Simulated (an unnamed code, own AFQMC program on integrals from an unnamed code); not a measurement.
**GeC (singlet): AFQMC on the coupled-cluster ladder at distance Ge1–C2 = 4.283 Å, cc-pVDZ**

How near does AFQMC come to the top of the ladder for GeC (singlet)?

Computed with the unnamed code, Gaussian basis, and an in-house AFQMC program on its integrals; all values are calculated. Level: cc-pVDZ, frozen cores.

The runs, in order: PBE (unrestricted); r2SCAN (unrestricted); PBE0 (unrestricted); B3LYP (unrestricted); wB97M-V (unrestricted); B2PLYP (unrestricted); CCSD(T) on RHF; CCSDT(Q) on RHF; Phaseless AFQMC, CISD trial on RHF; Phaseless AFQMC, single-determinant trial on RHF; Phaseless AFQMC, single-determinant trial on RHF; UHF; CCSD(T) on UHF; CCSDT(Q) on UHF; Phaseless AFQMC, CISD trial on UHF; Phaseless AFQMC, single-determinant trial on UHF; Phaseless AFQMC, single-determinant trial on UHF.

9 further runs of the same task are left out: 2 for a known fault of the program, 7 that didn't finish.

### Step 1. The system

The geometry derives from a PBE0/def2-TZVP stationary point (not a proven minimum). One bond is set to the value named and the two fragments are kept rigid. No spin-orbit coupling is included. The filled d shell of Ge may be among the frozen orbitals whatever the setting's name suggests; the logs give the count.

2 atoms, charge 0, spin multiplicity 1.

Atoms are counted from 1 here; the program's logs count them from 0.

No contacts short enough for the rule that draws bonds.

### Step 2. PBE (unrestricted)

in.yaml

```yaml
crystal:
  periodic: [false, false, false]
  atoms:
    - {symbol: Ge, position_ang: [0.000000, 0.000000, 0.000000]}
    - {symbol: C, position_ang: [0.000000, 0.000000, 4.283000]}
basis:
  gaussian: {orbitals: cc-pVDZ}
magnetization: {spin_polarized: true, initial_magnetization: 0}
hamiltonian: {xc: {name: PBE}}
output: {orbitals: {seedname: orbitals}}
```

Command:

```bash
$ dft run in.yaml --threads 1 --pin off --events-out ev --progress --plain --max-ram 1382MiB
```

Log:

```text
Functional definition: PBE
  name "PBE"
  cite "Perdew, Burke & Ernzerhof, Phys. Rev. Lett. 77, 3865 (1996) doi:10.1103/PhysRevLett.77.3865"
  parent pbe
  parameter kappa = 0.804
  parameter beta = 0.06672455060314922
  exchange = pbe_x(kappa = kappa, mu = beta*pi^2/3)
  correlation = pbe_c(beta = beta)
462 factors; integrals over basis functions are off by at most 3.1e-4 eV
mean field evaluation 1: about -57503.1816 eV, gradient 4.1e1 eV
mean field evaluation 2: about -57354.3616 eV, gradient 6.4e1 eV
mean field evaluation 4: about -57513.6038 eV, gradient 3.9e1 eV
mean field evaluation 8: about -57523.3819 eV, gradient 2.8e1 eV
mean field evaluation 16: about -57533.0664 eV, gradient 2.6e-4 eV
mean field evaluation 32: about -57534.8274 eV, gradient 2.3e-1 eV
mean field evaluation 64: about -57534.8446 eV, gradient 1.4e-1 eV
mean field evaluation 96: about -57534.7532 eV, gradient 1.1e0 eV
mean field evaluation 128: about -57534.8506 eV, gradient 1.6e-1 eV
mean field evaluation 160: about -57534.6056 eV, gradient 5.5e0 eV
mean field evaluation 192: about -57534.8082 eV, gradient 4.2e-1 eV
mean field evaluation 224: about -57534.8507 eV, gradient 1.5e-2 eV
mean field evaluation 256: about -57525.3927 eV, gradient 1.9e1 eV
mean field evaluation 288: about -57534.8509 eV, gradient 5.7e-2 eV
mean field evaluation 320: about -57534.8491 eV, gradient 5.0e-2 eV
mean field evaluation 352: about -57534.8023 eV, gradient 1.1e-2 eV
mean field -57534.85092565 eV, -2114.3667729948 hartree, gradient 5.9e-6 eV, S^2 2.001769; 21 other end points of the search recorded, 0 dependent functions left out
reference -57534.85095629 eV, -2114.3667741210 hartree; 19, 19 occupied and 22, 22 virtual orbitals, 462 factors
Total energy: -57534.85095629 eV, -2114.3667741210 hartree
```

Wall time 20 s (1 thread of Arm Neoverse V2, shared host).

From the report: ⟨S²⟩ of the determinant 2.002 (pure singlet: 0.00). The determinant is far from a pure spin state, so its energy mixes those of several spin states (harmless only where they are near-degenerate, as at dissociation).

### Step 3. r2SCAN (unrestricted)

in.yaml, as its differences from that of step 2:

```diff
@@ -8,3 +8,2 @@
 magnetization: {spin_polarized: true, initial_magnetization: 0}
-hamiltonian: {xc: {name: PBE}}
-output: {orbitals: {seedname: orbitals}}
+hamiltonian: {xc: {name: r2SCAN}}
```

Same command.

Log (excerpt; [...] marks lines left out):

```text
Functional definition: r2SCAN
  name "r2SCAN"
  cite "Furness, Kaplan, Ning, Perdew & Sun, J. Phys. Chem. Lett. 11, 8208 (2020) doi:10.1021/acs.jpclett.0c02405"
  cite "Furness, Kaplan, Ning, Perdew & Sun, J. Phys. Chem. Lett. 11, 9248 (2020) doi:10.1021/acs.jpclett.0c03077"
  parent r2scan
[...]
462 factors; integrals over basis functions are off by at most 3.1e-4 eV
[...]
mean field -57544.00008820 eV, -2114.7029985173 hartree, gradient 4.4e-6 eV, S^2 2.008434; 19 other end points of the search recorded, 0 dependent functions left out
reference -57544.00009806 eV, -2114.7029988795 hartree; 19, 19 occupied and 22, 22 virtual orbitals, 462 factors
Total energy: -57544.00009806 eV, -2114.7029988795 hartree
```

It took 62 s on 1 thread of Arm Neoverse V2, shared host.

From the report: ⟨S²⟩ of the determinant 2.008 (pure singlet: 0.00). The determinant is far from a pure spin state, so its energy mixes those of several spin states (harmless only where they are near-degenerate, as at dissociation).

### Step 4. PBE0 (unrestricted)

in.yaml, as its differences from that of step 3:

```diff
@@ -8,2 +8,3 @@
 magnetization: {spin_polarized: true, initial_magnetization: 0}
-hamiltonian: {xc: {name: r2SCAN}}
+hamiltonian: {xc: {name: PBE0}}
+output: {orbitals: {seedname: orbitals}}
```

Launched as before.

Log (excerpt; [...] marks lines left out):

```text
Functional definition: PBE0
  name "PBE0"
  cite "Adamo & Barone, J. Chem. Phys. 110, 6158 (1999) doi:10.1063/1.478522"
  cite "Perdew, Burke & Ernzerhof, Phys. Rev. Lett. 77, 3865 (1996) doi:10.1103/PhysRevLett.77.3865"
  parent pbe
[...]
462 factors; integrals over basis functions are off by at most 3.1e-4 eV
[...]
mean field -57536.53831226 eV, -2114.4287833091 hartree, gradient 1.1e-6 eV, S^2 2.004698; 9 other end points of the search recorded, 0 dependent functions left out
reference -57536.53833526 eV, -2114.4287841544 hartree; 19, 19 occupied and 22, 22 virtual orbitals, 462 factors
Total energy: -57536.53833526 eV, -2114.4287841544 hartree
```

Run time: 17 s. Hardware: 1 thread of Arm Neoverse V2, shared host.

From the report: ⟨S²⟩ of the determinant 2.005 (pure singlet: 0.00). The determinant is far from a pure spin state, so its energy mixes those of several spin states (harmless only where they are near-degenerate, as at dissociation).

### Step 5. B3LYP (unrestricted)

in.yaml, as its differences from that of step 4:

```diff
@@ -8,3 +8,2 @@
 magnetization: {spin_polarized: true, initial_magnetization: 0}
-hamiltonian: {xc: {name: PBE0}}
-output: {orbitals: {seedname: orbitals}}
+hamiltonian: {xc: {name: B3LYP}}
```

Launched as before.

Log (excerpt; [...] marks lines left out):

```text
Functional definition: B3LYP
  name "B3LYP"
  cite "Stephens, Devlin, Chabalowski & Frisch, J. Phys. Chem. 98, 11623 (1994) doi:10.1021/j100096a001"
  cite "Becke, Phys. Rev. A 38, 3098 (1988) doi:10.1103/PhysRevA.38.3098"
  cite "Lee, Yang & Parr, Phys. Rev. B 37, 785 (1988) doi:10.1103/PhysRevB.37.785"
  cite "Vosko, Wilk & Nusair, Can. J. Phys. 58, 1200 (1980) doi:10.1139/p80-159"
[...]
462 factors; integrals over basis functions are off by at most 3.1e-4 eV
[...]
mean field -57546.41338652 eV, -2114.7916855947 hartree, gradient 6.9e-6 eV, S^2 2.003158; 21 other end points of the search recorded, 0 dependent functions left out
reference -57546.41358290 eV, -2114.7916928114 hartree; 19, 19 occupied and 22, 22 virtual orbitals, 462 factors
Total energy: -57546.41358290 eV, -2114.7916928114 hartree
```

It took 25 s on 1 thread of Arm Neoverse V2, shared host.

From the report: ⟨S²⟩ of the determinant 2.003 (pure singlet: 0.00). The determinant is far from a pure spin state, so its energy mixes those of several spin states (harmless only where they are near-degenerate, as at dissociation).

### Step 6. wB97M-V (unrestricted)

in.yaml, as its differences from that of step 5:

```diff
@@ -8,2 +8,3 @@
 magnetization: {spin_polarized: true, initial_magnetization: 0}
-hamiltonian: {xc: {name: B3LYP}}
+hamiltonian: {xc: {name: wB97M-V}}
+output: {orbitals: {seedname: orbitals}}
```

The command is unchanged.

Log (excerpt; [...] marks lines left out):

```text
Functional definition: wB97M-V
  name "wB97M-V"
  cite "Mardirossian & Head-Gordon, J. Chem. Phys. 144, 214110 (2016) doi:10.1063/1.4952647"
  cite "Becke, J. Chem. Phys. 107, 8554 (1997) doi:10.1063/1.475007"
  cite "Vydrov & Van Voorhis, J. Chem. Phys. 133, 244103 (2010) doi:10.1063/1.3521275"
  # Of w^i u^j: cxij and so on, Table III.
[...]
  gx(w, u) = 1 - cx + cx01*u + cx10*w
  gss(w, u) = css00 + css04*u^4 + css10*w + css20*w^2 + css43*w^4*u^3
  gos(w, u) = cos00 + cos10*w + (cos20 + cos21*u)*w^2 + (cos60 + cos61*u)*w^6
[...]
      + integral(e_c_pw_mod_opposite_spin*gos(b97_w_opposite, b97_u_opposite)) + vv10(b, c)
462 factors; integrals over basis functions are off by at most 3.1e-4 eV
121 factors; integrals over basis functions are off by at most 5.3e-5 eV
[...]
mean field -57541.73582385 eV, -2114.6197883370 hartree, gradient 2.1e-6 eV, S^2 1.991949; 14 other end points of the search recorded, 0 dependent functions left out
reference -57541.73585347 eV, -2114.6197894255 hartree; 19, 19 occupied and 22, 22 virtual orbitals, 462 factors
Total energy: -57541.73585347 eV, -2114.6197894255 hartree
```

Run time: 2.2 min. Hardware: 1 thread of Arm Neoverse V2, shared host.

From the report: ⟨S²⟩ of the determinant 1.992 (pure singlet: 0.00). The determinant is far from a pure spin state, so its energy mixes those of several spin states (harmless only where they are near-degenerate, as at dissociation).

### Step 7. B2PLYP (unrestricted)

in.yaml, as its differences from that of step 6:

```diff
@@ -8,3 +8,3 @@
 magnetization: {spin_polarized: true, initial_magnetization: 0}
-hamiltonian: {xc: {name: wB97M-V}}
-output: {orbitals: {seedname: orbitals}}
+hamiltonian: {xc: {name: B2PLYP}}
+correlation: {electrons: outside_noble_gas}
```

The command is unchanged.

Log (excerpt; [...] marks lines left out):

```text
Functional definition: B2PLYP
  name "B2PLYP"
  cite "Grimme, J. Chem. Phys. 124, 034108 (2006) doi:10.1063/1.2148954"
  cite "Becke, Phys. Rev. A 38, 3098 (1988) doi:10.1103/PhysRevA.38.3098"
  cite "Lee, Yang & Parr, Phys. Rev. B 37, 785 (1988) doi:10.1103/PhysRevB.37.785"
[...]
462 factors; integrals over basis functions are off by at most 3.1e-4 eV
[...]
mean field -57532.02033958 eV, -2114.2627508755 hartree, gradient 3.8e-10 eV, S^2 2.007172; 15 other end points of the search recorded, 0 dependent functions left out
15 core orbitals not correlated: weight in the atoms' cores, before any rotation towards them, 1.000 or more for the frozen orbitals, at most 0.000 for the correlated occupied ones
reference -57532.02046228 eV, -2114.2627553848 hartree; 4, 4 occupied and 22, 22 virtual orbitals, 462 factors
second order -3.17296748 eV of doubles, -0.00000000 eV of singles
Total energy: -57532.87716350 eV, -2114.2942385740 hartree
```

Wall time 48 s (1 thread of Arm Neoverse V2, shared host).

From the report: ⟨S²⟩ of the determinant 2.007 (pure singlet: 0.00). The determinant is far from a pure spin state, so its energy mixes those of several spin states (harmless only where they are near-degenerate, as at dissociation).

### Step 8. CCSD(T) on RHF

in.yaml

```yaml
crystal:
  periodic: [false, false, false]
  atoms:
    - {symbol: Ge, position_ang: [0.000000, 0.000000, 0.000000]}
    - {symbol: C, position_ang: [0.000000, 0.000000, 4.283000]}
basis:
  gaussian: {orbitals: cc-pVDZ}
magnetization: {spin_polarized: false}
correlation: {method: ccsd_t, electrons: outside_noble_gas, hamiltonian_folder: ham}
```

Launched as before.

Log (excerpt; [...] marks lines left out):

```text
Functional definition: HF
  name "HF"
  cite "Fock, Z. Phys. 61, 126 (1930) doi:10.1007/BF01340294"
  parent pbe
[...]
462 factors; integrals over basis functions are off by at most 3.1e-4 eV
[...]
mean field -57493.00638590 eV, -2112.8290145226 hartree, gradient 2.3e-6 eV, S^2 0.000000; 19 other end points of the search recorded, 0 dependent functions left out; unrestricted orbitals would lower it
[...]
determinant -57493.00638590 eV, -2112.8290145226 hartree, with singles and doubles -57497.82080378 eV, -2113.0059411163 hartree
determinant -57493.00060463 eV, -2112.8288020648 hartree, with singles and doubles -57497.78965119 eV, -2113.0047962796 hartree
determinant -57492.90874266 eV, -2112.8254261996 hartree, with singles and doubles -57497.78948206 eV, -2113.0047900642 hartree
determinant -57492.87455952 eV, -2112.8241699925 hartree, with singles and doubles -57497.75781554 eV, -2113.0036263411 hartree
[...]
determinant -57487.81461236 eV, -2112.6382203640 hartree, with singles and doubles -57496.81438599 eV, -2112.9689559444 hartree
determinant -57487.81461236 eV, -2112.6382203640 hartree, with singles and doubles -57499.58678372 eV, -2113.0708396820 hartree
unrestricted determinant -57497.08516980 eV, -2112.9789070659 hartree, S^2 2.0150
15 core orbitals not correlated: weight in the atoms' cores, before any rotation towards them, 1.000 or more for the frozen orbitals, at most 0.000 for the correlated occupied ones
reference -57487.81461236 eV, -2112.6382203640 hartree; 4, 4 occupied and 22, 22 virtual orbitals, 462 factors
second order -16.20732499 eV of doubles, -0.00000000 eV of singles
cycle   1  -7.68342820 eV  change    -1.4e0 eV  update   1.4e-1
[...]
cycle  31  -11.77218561 eV  change   -1.7e-6 eV  update   3.6e-7
perturbative correction -3.03481649 eV, -0.1115274490 hartree
WARN: the results are in doubt because among natural orbitals full CI differs from the method by +0.659 eV
Total energy: -57502.62161446 eV, -2113.1823676546 hartree
In doubt: among natural orbitals full CI differs from the method by +0.659 eV
```

It took 14 s on 1 thread of Arm Neoverse V2, shared host.

From the report: correlation -14.8070 eV; T1 0.054; largest double amplitude 0.78. Mind the lines of doubt at the end of the log.

This run also writes the integrals to the folder ham.

### Step 9. CCSDT(Q) on RHF

in.yaml, as its differences from that of step 8:

```diff
@@ -8,2 +8,2 @@
 magnetization: {spin_polarized: false}
-correlation: {method: ccsd_t, electrons: outside_noble_gas, hamiltonian_folder: ham}
+correlation: {method: ccsdt_q, electrons: outside_noble_gas}
```

Same command.

Log (excerpt; [...] marks lines left out):

```text
Functional definition: HF
  name "HF"
  cite "Fock, Z. Phys. 61, 126 (1930) doi:10.1007/BF01340294"
  parent pbe
[...]
733 factors; integrals over basis functions are off by at most 1.8e-7 eV
[...]
mean field -57493.00645240 eV, -2112.8290169661 hartree, gradient 2.3e-6 eV, S^2 0.000000; 20 other end points of the search recorded, 0 dependent functions left out; unrestricted orbitals would lower it
[...]
determinant -57493.00645240 eV, -2112.8290169661 hartree, with singles and doubles -57497.82084883 eV, -2113.0059427719 hartree
determinant -57493.00067970 eV, -2112.8288048234 hartree, with singles and doubles -57497.78973701 eV, -2113.0047994333 hartree
determinant -57492.90877367 eV, -2112.8254273392 hartree, with singles and doubles -57497.78955274 eV, -2113.0047926617 hartree
determinant -57492.87459839 eV, -2112.8241714208 hartree, with singles and doubles -57497.75820341 eV, -2113.0036405950 hartree
[...]
determinant -57488.76497187 eV, -2112.6731454318 hartree, with singles and doubles -57497.31757557 eV, -2112.9874478205 hartree
determinant -57488.76497187 eV, -2112.6731454318 hartree, with singles and doubles -57499.57845073 eV, -2113.0705334503 hartree
unrestricted determinant -57497.08519128 eV, -2112.9789078553 hartree, S^2 2.0150
15 core orbitals not correlated: weight in the atoms' cores, before any rotation towards them, 1.000 or more for the frozen orbitals, at most 0.000 for the correlated occupied ones
reference -57488.76497187 eV, -2112.6731454318 hartree; 4, 4 occupied and 22, 22 virtual orbitals, 733 factors
second order -13.56907537 eV of doubles, -0.00000000 eV of singles
cycle   1  -7.25486566 eV  change    -1.5e0 eV  update   1.6e-1
[...]
cycle  46  -12.41861316 eV  change    3.0e-7 eV  update   2.1e-7
perturbative correction 1.70443969 eV, 0.0626370034 hartree
WARN: the results are in doubt because among natural orbitals full CI differs from the method by -0.930 eV
Total energy: -57499.47914534 eV, -2113.0668840446 hartree
In doubt: among natural orbitals full CI differs from the method by -0.930 eV
```

Run time: 19 s. Hardware: 1 thread of Arm Neoverse V2, shared host.

From the report: correlation -10.7142 eV; T1 0.062; largest double amplitude 0.92. The program marks this result as in doubt; its last lines say why.

### Step 10. Phaseless AFQMC, CISD trial on RHF

It reads the integrals that the CCSD(T) run on this determinant wrote.

Command:

```bash
$ afqmc ham --method phaseless --trial cisd --walkers 70 --populations 1 --least-time 40 --time-step 0.005 --steps-per-block 50 --equilibration-blocks 40 --max-blocks 300 --target-error 0.00068 --factor-cut 1e-05 --seed 3175 --release-times 0.24,0.51,0.99,1.62,2.4 --release-step 0.03 --release-every 4 --taylor-order 6
```

Log:

```text
orbitals 26  electrons 4 4  factors 149 of 462
reference energy -2112.63822036 Eh
CCSD correlation -0.43261544 Eh in 22 cycles, weight of the determinant in the CISD state 0.3383
energy of the start -2113.070836 Eh
 block  time / (1/Eh)  mean weight  energy / Eh
     1     0.250  0.9996  -2113.042930
     2     0.500  1.0000  -2113.037036
     3     0.750  0.9990  -2113.033105
     4     1.000  0.9988  -2113.029651
     5     1.250  1.0002  -2113.023833
     6     1.500  1.0002  -2113.014096
     7     1.750  1.0003  -2113.022657
     8     2.000  0.9991  -2113.042653
     9     2.250  0.9990  -2113.015981
    10     2.500  1.0011  -2113.037858
    17     4.250  1.0004  -2113.013877
    25     6.250  0.9994  -2113.053921
    33     8.250  0.9986  -2113.031122
    41    10.250  0.9994  -2113.070920
    49    12.250  0.9999  -2113.062024
    57    14.250  1.0021  -2113.078354
    65    16.250  1.0008  -2113.024997
    73    18.250  1.0016  -2113.061173
    81    20.250  1.0014  -2113.036334
    89    22.250  0.9996  -2113.047037
    97    24.250  1.0026  -2113.045738
   105    26.250  1.0027  -2113.096233
   113    28.250  1.0026  -2113.020747
   121    30.250  1.0009  -2113.117151
   129    32.250  1.0039  -2113.067107
   137    34.250  0.9999  -2113.035151
   145    36.250  0.9978  -2113.053990
   153    38.250  1.0000  -2113.056869
   161    40.250  1.0008  -2113.025656
   169    42.250  0.9993  -2113.037324
   177    44.250  0.9998  -2113.042587
   185    46.250  1.0005  -2113.042964
   193    48.250  0.9993  -2113.016556
   201    50.250  1.0019  -2113.036717
   209    52.250  0.9991  -2113.031877
   217    54.250  1.0035  -2113.063384
   225    56.250  0.9891  -2113.011683
   233    58.250  0.9982  -2113.042307
   241    60.250  1.0004  -2113.000776
   249    62.250  1.0006  -2113.079681
   257    64.250  1.0017  -2113.000811
   265    66.250  1.0027  -2113.032550
   273    68.250  1.0013  -2113.083647
   281    70.250  0.9989  -2113.033420
   289    72.250  0.9998  -2113.031590
   297    74.250  1.0011  -2113.039511
   305    76.250  1.0016  -2112.988198
   313    78.250  1.0000  -2113.016038
   321    80.250  0.9997  -2113.043269
   329    82.250  0.9980  -2113.058008
   337    84.250  1.0004  -2113.021310
blocks merged  error / Eh  count
     1  0.001586  300
     2  0.001931  150
     4  0.002361  75
     8  0.002982  37
    16  0.003600  18
    32  0.004401  9
released: time / (1/Eh)  energy / Eh  error  mean overlap
  0.24  -2113.048110  0.004803  1.0125
  0.51  -2113.050271  0.004764  1.0030
  0.99  -2113.058278  0.005707  1.0291
  1.62  -2113.066933  0.008441  1.0473
  2.40  -2113.066818  0.009523  1.0721
energy -2113.040600 +/- 0.003600 Eh
```

Energy -57498.7639 ± 0.0980 eV. The run doesn't count as converged. Caveats: constraint bias not in the error; halves of the run differ; error above the target; large difference. The error still grows with block length (0.0811 to 0.1198 eV), so the bar may be too small.

[end of part 1 of 2]
